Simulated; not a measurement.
Geometry optimisation, DFT PBE, scalar-relativistic, plane waves, PAW.

Input file:

```yaml
crystal:
  lattice:
    - [5.72186, 0.0, 0.0]
    - [-2.86093, 4.955276, 0.0]
    - [0.0, 0.0, 17.20993]
  atoms:
    - { symbol: W, position: [0.0, 0.0, 0.058106] }
    - { symbol: C, position: [0.3333333, 0.1666667, 0.1396467] }
    - { symbol: W, position: [0.0, 0.0, 0.2211874] }
    - { symbol: C, position: [0.3333333, 0.1666667, 0.3027281] }
    - { symbol: W, position: [0.0, 0.5, 0.058106] }
    - { symbol: C, position: [0.3333333, 0.6666667, 0.1396467] }
    - { symbol: W, position: [0.0, 0.5, 0.2211874] }
    - { symbol: C, position: [0.3333333, 0.6666667, 0.3027281] }
    - { symbol: W, position: [0.5, 0.0, 0.058106] }
    - { symbol: C, position: [0.8333333, 0.1666667, 0.1396467] }
    - { symbol: W, position: [0.5, 0.0, 0.2211874] }
    - { symbol: C, position: [0.8333333, 0.1666667, 0.3027281] }
    - { symbol: W, position: [0.5, 0.5, 0.058106] }
    - { symbol: C, position: [0.8333333, 0.6666667, 0.1396467] }
    - { symbol: W, position: [0.5, 0.5, 0.2211874] }
    - { symbol: C, position: [0.8333333, 0.6666667, 0.3027281] }
    - { symbol: Si, position: [0.3529525, 0.1849756, 0.4590332] }
    - { symbol: H, position: [0.6277769, 0.3757503, 0.4303963] }
    - { symbol: H, position: [0.1623667, 0.2689809, 0.4303963] }
    - { symbol: H, position: [0.2690053, -0.0896022, 0.4303963] }
    - { symbol: H, position: [0.3529525, 0.1849756, 0.5450301] }
basis:
  ecutwfc: 420.0
kpoints:
  mp_grid: { grid: [5, 5, 1] }
hamiltonian:
  xc: pbe
  pseudopotentials: { kind: paw, paw: { folder: soft_1 } }
scf:
  occupations: { method: fermi_dirac, width: 0.05 }
  lower_state_search: "off"
relax:
  f_tol: 0.03
  max_steps: 60
  adjacent_minimum: "off"
  constraints: [{ sites: [0, 4, 8, 12] }]
output:
  write_density: true
  write_potential: true
  elf: true
  volumetric_format: npy
```

Command:

```bash
$ dft run input.yaml --threads 4 --pin off --max-ram 10240MiB --backend cpu --events-out ev --progress --plain --runs-dir out
```

Task: Where does it end, and by what steps?

Result: The run converged. The force dipped under the threshold on the way, but the program's further checks kept it going. Limits of this set-up: coarse k mesh, thin slab, slab without dipole correction, no dispersion correction for a molecule that may bind weakly, a typed lattice constant that wasn't relaxed here. After 7 steps the energy has fallen by 3.021 eV; H20 moved furthest, 0.73 Å.

```csv
step,energy less start (eV),largest force component (eV/Å),accepted
0,0.0000,5.705,yes
1,-2.8472,0.998,yes
2,-2.9886,0.168,yes
3,-3.0097,0.087,yes
4,-3.0183,0.054,yes
5,-3.0206,0.015,yes
6,-3.0211,0.011,yes
7,-3.0212,0.004,yes
```

```xyz
21
Lattice="5.7219 0.0000 0.0000 -2.8609 4.9553 0.0000 0.0000 0.0000 17.2099" Properties=species:S:1:pos:R:3
W 0.000 0.000 1.000
C 1.430 0.826 2.336
W 0.000 0.000 3.892
C 1.430 0.826 5.030
W -1.430 2.478 1.000
C 0.000 3.304 2.336
W -1.430 2.478 3.892
C 0.000 3.304 5.029
W 2.861 0.000 1.000
C 4.291 0.826 2.336
W 2.861 0.000 3.892
C 4.291 0.826 5.029
W 1.430 2.478 1.000
C 2.861 3.304 2.336
W 1.430 2.477 3.892
C 2.861 3.304 5.029
Si 1.449 0.862 8.600
H 2.528 1.766 8.105
H 0.122 1.338 8.111
H 1.696 -0.531 8.128
H 1.450 0.876 10.095
```

Whether the end is a true minimum wasn't checked by a vibrational analysis.

Run time: 2.1 min on 4 threads of Arm Neoverse V2 (shared host), peak memory 1.6 GiB.
